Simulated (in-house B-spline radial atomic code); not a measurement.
# Pa⁹⁺: ionisation energy by several methods

How far do functionals differ on the ionisation energy of Pa⁹⁺? Each run solves Pa⁹⁺ and then the next ion ([Xe] 4f14 5d10 6s2 6p1).

Program: in-house B-spline radial atomic code version 1. Level of theory: non-relativistic, several functionals, spin-polarised, exact exchange averaged over the configuration; spherical all-electron atom at the radial basis limit. These are calculated values, not measurements, unless marked.

## (1) The atom as given

| Quantity | Value |
| --- | --- |
| element | protactinium (Z = 91) |
| charge | +9 |
| electrons | 82 |
| configuration | [Xe] 4f14 5d10 6s2 6p2 |
| nucleus | point |

The outer shells:

[Xe] 4f14 5d10 6s2 6p2
```
[Xe] core
4f [↑↓][↑↓][↑↓][↑↓][↑↓][↑↓][↑↓]
5d [↑↓][↑↓][↑↓][↑↓][↑↓]
6s [↑↓]
6p [↑ ][↑ ][  ]
```

Where spins are not typed, each open shell is filled with up spins first.

## (2) TPSSh, a global hybrid

The run's settings:

```ini
Z = 91
electrons = 82.0
configuration = [Xe] 4f14 5d10 6s2 6p2
hamiltonian = nr
method = tpssh
spin_polarised = True
exact_exchange = averaged over the configuration
```

Started as:

```sh
> python run_scf.py task.json out
```

The settings of every run stand in task.json; they run in order.

From the run's result record (rounded, not every field):

```text
{
  "status": "converged",
  "scf [iteration, energy, orbital gradient]": [
    [1, -24992.5445902, 0.141],
    [2, -24992.5498745, 0.00243],
    [3, -24992.5499084, 0.000824],
    [4, -24992.5499096, 0.000356],
    [5, -24992.5499098, 3.5e-05],
    [6, -24992.5499098, 9.49e-06],
    [7, -24992.5499098, 2.94e-06],
    [8, -24992.5499098, 1.72e-07]
  ],
  "energy [hartree]": {"total": -24992.5499098, "kinetic": 24987.7374109, "nuclear": -58923.0364087, "coulomb": 9365.55065024, "exact_exchange": -41.914827757, "xc": -380.886734517},
  "orbitals [hartree, bohr; first row names the columns]": [
    ["name", "occ", "eps", "<r>", "<r^2>", "<1/r>", "r_max", "density_at_nucleus", "spin_orbit_zeta"],
    ["1s up", 1.0, -3617.2321, 0.016615, 0.00036877, 90.457, 0.011034, 237070.0, "-"],
    ["1s down", 1.0, -3617.2278, 0.016615, 0.00036877, 90.457, 0.011034, 237070.0, "-"],
    ["2s up", 1.0, -629.96381, 0.069572, 0.005669, 21.438, 0.059698, 26584.0, "-"],
    ["2s down", 1.0, -629.96221, 0.069572, 0.0056689, 21.438, 0.059698, 26584.0, "-"],
    ["2p up", 3.0, -609.13715, 0.058693, 0.004166, 21.476, 0.046228, "-", 64.275],
    ["2p down", 3.0, -609.13375, 0.058693, 0.004166, 21.476, 0.046228, "-", 64.274],
    ["3s up", 1.0, -161.6764, 0.17334, 0.034213, 8.4346, 0.16144, 6139.6, "-"],
    ["3s down", 1.0, -161.67395, 0.17334, 0.034212, 8.4345, 0.16144, 6139.5, "-"],
    ["3p up", 3.0, -151.54761, 0.16449, 0.031252, 8.394, 0.15134, "-", 14.469],
    ["3p down", 3.0, -151.54411, 0.16449, 0.031252, 8.3939, 0.15135, "-", 14.469],
    ["3d up", 5.0, -132.71309, 0.14266, 0.023689, 8.3399, 0.11812, "-", 2.4045],
    ["3d down", 5.0, -132.7101, 0.14266, 0.023689, 8.3399, 0.11812, "-", 2.4045],
    ["4s up", 1.0, -43.962622, 0.37047, 0.1543, 3.811, 0.35258, 1634.5, "-"],
    ["4s down", 1.0, -43.95849, 0.37046, 0.15429, 3.811, 0.35259, 1634.4, "-"],
    ["4p up", 3.0, -39.300049, 0.37028, 0.15522, 3.7318, 0.34949, "-", 3.7027],
    ["4p down", 3.0, -39.294978, 0.37027, 0.15521, 3.7317, 0.34951, "-", 3.7024],
    ["4d up", 5.0, -30.645671, 0.36722, 0.15481, 3.5775, 0.33734, "-", 0.55891],
    ["4d down", 5.0, -30.640822, 0.36719, 0.15478, 3.5777, 0.33736, "-", 0.55896],
    ["5s up", 1.0, -12.992333, 0.76596, 0.65368, 1.7617, 0.72805, 410.53, "-"],
    ["5s down", 1.0, -12.979027, 0.76592, 0.65339, 1.761, 0.72838, 410.02, "-"],
    ["5p up", 3.0, -11.185518, 0.79822, 0.71272, 1.6755, 0.75078, "-", 0.87194],
    ["5p down", 3.0, -11.171159, 0.79777, 0.71152, 1.6756, 0.75113, "-", 0.8715],
    ["4f up", 7.0, -18.704523, 0.35553, 0.14764, 3.3339, 0.28758, "-", 0.11345],
    ["4f down", 7.0, -18.699528, 0.35548, 0.1476, 3.3342, 0.28757, "-", 0.11348],
    ["5d up", 5.0, -8.0223719, 0.8822, 0.87871, 1.4886, 0.80675, "-", 0.11078],
    ["5d down", 5.0, -8.0047987, 0.8796, 0.87267, 1.492, 0.80666, "-", 0.11124],
    ["6s up", 1.0, -5.1014149, 1.536, 2.6058, 0.84743, 1.4815, 104.0, "-"],
    ["6s down", 1.0, -4.9812445, 1.5334, 2.6012, 0.8517, 1.4737, 105.84, "-"],
    ["6p up", 2.0, -4.4786043, 1.6379, 2.9678, 0.79254, 1.5756, "-", 0.21397]
  ],
  "sum_r [bohr^k]": {"-1": 647.5059, "1": 36.37056, "2": 30.86372},
  "density_at_nucleus [bohr^-3]": 543884.4,
  "spin_density_at_nucleus [bohr^-3]": -1.18009,
  "mass_velocity [hartree]": -5898.032,
  "darwin [hartree]": 4139.982,
  "radius_at_0.001 [bohr]": 2.95,
  "radius_enclosing_fraction [bohr]": {"0.5": 0.3148, "0.9": 1.005, "0.99": 1.978},
  "slater [hartree]": {
    "F0(6s up,6s up)": 0.58405,
    "F0(6s up,6s down)": 0.58451,
    "F0(6s up,6p up)": 0.56461,
    "G1(6s up,6p up)": 0.39398,
    "F0(6s down,6s down)": 0.58498,
    "F0(6s down,6p up)": 0.56497,
    "F0(6p up,6p up)": 0.54769,
    "F2(6p up,6p up)": 0.30446
  },
  "ionisation_energy [hartree]": 4.69214221
}
```

It took 0.97 s on 1 thread, shared host.

The run also solves the next ion with the same method; the record keeps the difference, ionisation_energy. radius_at_0.001 is where the density falls to 0.001 electrons per bohr³. Meta-GGA runs start from a PBE run whose iterations are not counted.

Radial density 4πr²n(r) and radial functions P(r) = rR(r):

```
r (bohr)      4πr²n  6s down    6p up
 0.00154      12.25   0.0487   0.0021
 0.00237      24.95   0.0692   0.0047
 0.00366      47.08   0.0940   0.0106
 0.00564      78.24   0.1176   0.0229
 0.00870      108.3   0.1269   0.0473
  0.0134      117.7   0.0979   0.0894
  0.0207      109.4   0.0051   0.1481
  0.0319      131.0  -0.1354   0.1908
  0.0491      168.7  -0.2029   0.1369
  0.0757      147.0  -0.0215  -0.0772
   0.117      160.8   0.2721  -0.2669
   0.180      125.4   0.0788  -0.0221
   0.277      116.5  -0.3960   0.3734
   0.427      76.96   0.0629  -0.0413
   0.659      36.40   0.5732  -0.5570
    1.02      19.29  -0.4104   0.2488
    1.57      5.347  -0.9916   0.9732
    2.41     0.7121  -0.3722   0.4615
    3.72   0.004876  -0.0256   0.0425
    5.73  5.522e-07  -0.0002   0.0005
```

Clear maxima of the radial density (full grid of the record): 0.013, 0.049, 0.12, 0.28 bohr.

X-ray form factor of the spherical density:

```
sinθ/λ (1/Å)  f (electrons)
           0         82.000
         0.1         79.819
         0.2         74.246
         0.3         67.279
         0.4         60.452
         0.6         49.044
         0.8         40.507
           1         34.156
         1.4         24.850
         1.8         18.484
         2.5         13.231
           4          7.585
           6          4.324
```

## (3) LC-ωPBE, a range-separated hybrid

Changes to the settings of step 2:

```diff
@@ -4,3 +4,3 @@
 hamiltonian = nr
-method = tpssh
+method = lc_wpbe
 spin_polarised = True
```

Results of the run:

```text
{
  "status": "converged",
  "iterations": 10,
  "energy [hartree]": {"total": -24992.2580173, "kinetic": 24987.255362, "nuclear": -58923.1954917, "coulomb": 9366.0442001, "exact_exchange": -18.0244776167, "xc": -404.337609988},
  "orbitals [hartree, bohr; first row names the columns]": [
    ["name", "occ", "eps", "<r>"],
    ["1s up", 1.0, -3613.23, 0.016618],
    ["1s down", 1.0, -3613.2262, 0.016618],
    ["2s up", 1.0, -628.8708, 0.069586],
    ["2s down", 1.0, -628.86917, 0.069586],
    ["2p up", 3.0, -608.26702, 0.05869],
    ["2p down", 3.0, -608.26389, 0.05869],
    ["3s up", 1.0, -161.25595, 0.17342],
    ["3s down", 1.0, -161.25376, 0.17342],
    ["3p up", 3.0, -151.22157, 0.16451],
    ["3p down", 3.0, -151.21875, 0.16451],
    ["3d up", 5.0, -132.49797, 0.14263],
    ["3d down", 5.0, -132.49525, 0.14263],
    ["4s up", 1.0, -43.809709, 0.37082],
    ["4s down", 1.0, -43.805692, 0.3708],
    ["4p up", 3.0, -39.202442, 0.37052],
    ["4p down", 3.0, -39.198079, 0.3705],
    ["4d up", 5.0, -30.628013, 0.36734],
    ["4d down", 5.0, -30.6234, 0.36731],
    ["5s up", 1.0, -13.060846, 0.76587],
    ["5s down", 1.0, -13.048604, 0.76553],
    ["5p up", 3.0, -11.285436, 0.79839],
    ["5p down", 3.0, -11.272503, 0.79782],
    ["4f up", 7.0, -18.781321, 0.35554],
    ["4f down", 7.0, -18.776631, 0.35549],
    ["5d up", 5.0, -8.1633466, 0.88205],
    ["5d down", 5.0, -8.1457925, 0.87944],
    ["6s up", 1.0, -5.2679473, 1.5357],
    ["6s down", 1.0, -5.1414691, 1.5284],
    ["6p up", 2.0, -4.6322658, 1.6344]
  ],
  "sum_r [bohr^k]": {"-1": 647.5076, "1": 36.36021, "2": 30.83158},
  "ionisation_energy [hartree]": 4.69936153
}
```

Run time: 3.1 s. Hardware: 1 thread, shared host.

## (4) B3LYP, a global hybrid

Changes to the settings of step 3:

```diff
@@ -4,3 +4,3 @@
 hamiltonian = nr
-method = lc_wpbe
+method = b3lyp
 spin_polarised = True
```

Results of the run:

```text
{
  "status": "converged",
  "iterations": 10,
  "energy [hartree]": {"total": -24993.7699012, "kinetic": 24988.8301565, "nuclear": -58925.0970507, "coulomb": 9366.50773967, "exact_exchange": -83.8317858241, "xc": -340.178960864},
  "orbitals [hartree, bohr; first row names the columns]": [
    ["name", "occ", "eps", "<r>"],
    ["1s up", 1.0, -3618.0426, 0.016619],
    ["1s down", 1.0, -3618.0378, 0.016619],
    ["2s up", 1.0, -630.83776, 0.069582],
    ["2s down", 1.0, -630.83542, 0.069582],
    ["2p up", 3.0, -610.08943, 0.058693],
    ["2p down", 3.0, -610.08534, 0.058693],
    ["3s up", 1.0, -162.12544, 0.17338],
    ["3s down", 1.0, -162.12222, 0.17338],
    ["3p up", 3.0, -152.00298, 0.1645],
    ["3p down", 3.0, -151.99863, 0.16451],
    ["3d up", 5.0, -133.13217, 0.14265],
    ["3d down", 5.0, -133.12897, 0.14265],
    ["4s up", 1.0, -44.155271, 0.37062],
    ["4s down", 1.0, -44.149138, 0.3706],
    ["4p up", 3.0, -39.496002, 0.37033],
    ["4p down", 3.0, -39.488849, 0.37033],
    ["4d up", 5.0, -30.828734, 0.36715],
    ["4d down", 5.0, -30.823036, 0.36713],
    ["5s up", 1.0, -13.072663, 0.7654],
    ["5s down", 1.0, -13.057188, 0.76529],
    ["5p up", 3.0, -11.254467, 0.79797],
    ["5p down", 3.0, -11.237531, 0.79752],
    ["4f up", 7.0, -18.841683, 0.35546],
    ["4f down", 7.0, -18.836653, 0.35542],
    ["5d up", 5.0, -8.0633454, 0.88231],
    ["5d down", 5.0, -8.0457987, 0.88002],
    ["6s up", 1.0, -5.1338288, 1.5351],
    ["6s down", 1.0, -5.0235467, 1.534],
    ["6p up", 2.0, -4.5046088, 1.6384]
  ],
  "sum_r [bohr^k]": {"-1": 647.5285, "1": 36.37035, "2": 30.87302},
  "ionisation_energy [hartree]": 4.69913559
}
```

Run time: 0.78 s. Hardware: 1 thread, shared host.

## (5) M06-2X, a global hybrid

Changes to the settings of step 4:

```diff
@@ -4,3 +4,3 @@
 hamiltonian = nr
-method = b3lyp
+method = m062x
 spin_polarised = True
```

Results of the run:

```text
{
  "status": "converged",
  "iterations": 9,
  "energy [hartree]": {"total": -24995.7344942, "kinetic": 24990.6202122, "nuclear": -58929.3294945, "coulomb": 9368.92309701, "exact_exchange": -226.350061938, "xc": -199.598246955},
  "orbitals [hartree, bohr; first row names the columns]": [
    ["name", "occ", "eps", "<r>"],
    ["1s up", 1.0, -3625.0234, 0.016624],
    ["1s down", 1.0, -3625.0171, 0.016624],
    ["2s up", 1.0, -633.45131, 0.069609],
    ["2s down", 1.0, -633.44702, 0.069609],
    ["2p up", 3.0, -612.88741, 0.058688],
    ["2p down", 3.0, -612.88233, 0.058688],
    ["3s up", 1.0, -163.47022, 0.17356],
    ["3s down", 1.0, -163.4639, 0.17356],
    ["3p up", 3.0, -153.34774, 0.16459],
    ["3p down", 3.0, -153.34044, 0.16459],
    ["3d up", 5.0, -134.33046, 0.14268],
    ["3d down", 5.0, -134.32692, 0.14268],
    ["4s up", 1.0, -44.804603, 0.37136],
    ["4s down", 1.0, -44.79312, 0.37134],
    ["4p up", 3.0, -40.149616, 0.37073],
    ["4p down", 3.0, -40.136735, 0.37073],
    ["4d up", 5.0, -31.430264, 0.36707],
    ["4d down", 5.0, -31.422587, 0.36704],
    ["5s up", 1.0, -13.370629, 0.76508],
    ["5s down", 1.0, -13.35315, 0.76418],
    ["5p up", 3.0, -11.515071, 0.79824],
    ["5p down", 3.0, -11.493691, 0.79652],
    ["4f up", 7.0, -19.290766, 0.35527],
    ["4f down", 7.0, -19.285361, 0.35525],
    ["5d up", 5.0, -8.2206629, 0.88285],
    ["5d down", 5.0, -8.2011127, 0.87748],
    ["6s up", 1.0, -5.2711864, 1.5324],
    ["6s down", 1.0, -5.0546482, 1.5465],
    ["6p up", 2.0, -4.6125533, 1.63]
  ],
  "sum_r [bohr^k]": {"-1": 647.575, "1": 36.35134, "2": 30.82403},
  "ionisation_energy [hartree]": 4.70805798
}
```

Wall time 0.98 s (1 thread, shared host).

## (6) r2SCAN0, a global hybrid

Changes to the settings of step 5:

```diff
@@ -4,3 +4,3 @@
 hamiltonian = nr
-method = m062x
+method = r2scan0
 spin_polarised = True
```

Results of the run:

```text
{
  "status": "converged",
  "iterations": 8,
  "energy [hartree]": {"total": -24993.7060569, "kinetic": 24988.8933768, "nuclear": -58924.2916735, "coulomb": 9365.64828666, "exact_exchange": -104.799591693, "xc": -319.156455113},
  "orbitals [hartree, bohr; first row names the columns]": [
    ["name", "occ", "eps", "<r>"],
    ["1s up", 1.0, -3621.967, 0.01662],
    ["1s down", 1.0, -3621.9603, 0.01662],
    ["2s up", 1.0, -632.70384, 0.069578],
    ["2s down", 1.0, -632.70216, 0.069578],
    ["2p up", 3.0, -611.64382, 0.058706],
    ["2p down", 3.0, -611.63896, 0.058706],
    ["3s up", 1.0, -163.03331, 0.17329],
    ["3s down", 1.0, -163.03064, 0.17329],
    ["3p up", 3.0, -152.78489, 0.16448],
    ["3p down", 3.0, -152.78015, 0.16448],
    ["3d up", 5.0, -133.72469, 0.1427],
    ["3d down", 5.0, -133.72102, 0.1427],
    ["4s up", 1.0, -44.684042, 0.36995],
    ["4s down", 1.0, -44.67716, 0.36993],
    ["4p up", 3.0, -39.941528, 0.36985],
    ["4p down", 3.0, -39.933021, 0.36984],
    ["4d up", 5.0, -31.139871, 0.36696],
    ["4d down", 5.0, -31.13291, 0.36692],
    ["5s up", 1.0, -13.261357, 0.7657],
    ["5s down", 1.0, -13.24389, 0.7661],
    ["5p up", 3.0, -11.401568, 0.79836],
    ["5p down", 3.0, -11.383348, 0.7983],
    ["4f up", 7.0, -19.000834, 0.35551],
    ["4f down", 7.0, -18.994567, 0.35545],
    ["5d up", 5.0, -8.1356484, 0.8826],
    ["5d down", 5.0, -8.1176489, 0.87991],
    ["6s up", 1.0, -5.1731202, 1.5407],
    ["6s down", 1.0, -5.0097665, 1.5356],
    ["6p up", 2.0, -4.5262059, 1.6395]
  ],
  "sum_r [bohr^k]": {"-1": 647.5197, "1": 36.37981, "2": 30.89755},
  "ionisation_energy [hartree]": 4.70024729
}
```

Wall time 0.94 s (1 thread, shared host).

## (7) HSE06, a range-separated hybrid

Changes to the settings of step 6:

```diff
@@ -4,3 +4,3 @@
 hamiltonian = nr
-method = r2scan0
+method = hse06
 spin_polarised = True
```

Results of the run:

```text
{
  "status": "converged",
  "iterations": 10,
  "energy [hartree]": {"total": -24992.7225418, "kinetic": 24987.9060105, "nuclear": -58924.0194415, "coulomb": 9366.36119534, "exact_exchange": -103.538204693, "xc": -319.432101429},
  "orbitals [hartree, bohr; first row names the columns]": [
    ["name", "occ", "eps", "<r>"],
    ["1s up", 1.0, -3619.2236, 0.016618],
    ["1s down", 1.0, -3619.2187, 0.016618],
    ["2s up", 1.0, -631.33302, 0.069579],
    ["2s down", 1.0, -631.3307, 0.069579],
    ["2p up", 3.0, -610.46756, 0.058698],
    ["2p down", 3.0, -610.4633, 0.058698],
    ["3s up", 1.0, -162.37938, 0.17335],
    ["3s down", 1.0, -162.37607, 0.17335],
    ["3p up", 3.0, -152.21408, 0.1645],
    ["3p down", 3.0, -152.20943, 0.1645],
    ["3d up", 5.0, -133.30361, 0.14266],
    ["3d down", 5.0, -133.30035, 0.14266],
    ["4s up", 1.0, -44.305266, 0.37037],
    ["4s down", 1.0, -44.298929, 0.37036],
    ["4p up", 3.0, -39.622949, 0.37014],
    ["4p down", 3.0, -39.615372, 0.37014],
    ["4d up", 5.0, -30.924092, 0.36701],
    ["4d down", 5.0, -30.918303, 0.36698],
    ["5s up", 1.0, -13.127126, 0.76554],
    ["5s down", 1.0, -13.109167, 0.76545],
    ["5p up", 3.0, -11.296317, 0.79815],
    ["5p down", 3.0, -11.276686, 0.79772],
    ["4f up", 7.0, -18.895541, 0.35539],
    ["4f down", 7.0, -18.890505, 0.35534],
    ["5d up", 5.0, -8.0810975, 0.88216],
    ["5d down", 5.0, -8.0616694, 0.87984],
    ["6s up", 1.0, -5.1314958, 1.5364],
    ["6s down", 1.0, -5.0098341, 1.5336],
    ["6p up", 2.0, -4.4983173, 1.6392]
  ],
  "sum_r [bohr^k]": {"-1": 647.5167, "1": 36.36844, "2": 30.86626},
  "ionisation_energy [hartree]": 4.69296378
}
```

It took 2.4 s on 1 thread, shared host.

## (8) All methods side by side

| method | rung | total energy (hartree) | ΔSCF (eV) | −ε highest (eV) | ΔSCF less tabulated (eV) |
| --- | --- | --- | --- | --- | --- |
| TPSSh | global hybrid | -24992.5499 | 127.68 | 121.87 (6p up) | -9.32 |
| B3LYP | global hybrid | -24993.7699 | 127.87 | 122.58 (6p up) | -9.13 |
| M06-2X | global hybrid | -24995.7345 | 128.11 | 125.51 (6p up) | -8.89 |
| r2SCAN0 | global hybrid | -24993.7061 | 127.90 | 123.16 (6p up) | -9.10 |
| LC-ωPBE | range-separated hybrid | -24992.2580 | 127.88 | 126.05 (6p up) | -9.12 |
| HSE06 | range-separated hybrid | -24992.7225 | 127.70 | 122.41 (6p up) | -9.30 |

The tabulated ionisation energy is 137 ± 2.2 eV (tabulated theoretical; NIST Atomic Spectra Database). M06-2X comes nearest (-8.89 eV) and TPSSh is farthest (-9.32 eV, 6.8 %). All methods miss on the same side by much the same amount, which points to something that they share. These runs lack relativity altogether, which can outweigh the gaps between the methods, so the nearest may be so by luck. These runs leave out relativity, which matters at this nuclear charge. Open shells are averaged (over orientations, and over spins where the run is restricted), while tables refer to the lowest levels.

Cost against accuracy (CPU time on one thread of a shared host; * marks runs that also wrote radial tables):

| method | CPU time | miss (eV) |
| --- | --- | --- |
| B3LYP* | 0.78 s | -9.13 |
| r2SCAN0 | 0.94 s | -9.10 |
| TPSSh* | 0.97 s | -9.32 |
| M06-2X | 0.97 s | -8.89 |
| HSE06 | 2.4 s | -9.30 |
| LC-ωPBE* | 3.1 s | -9.12 |
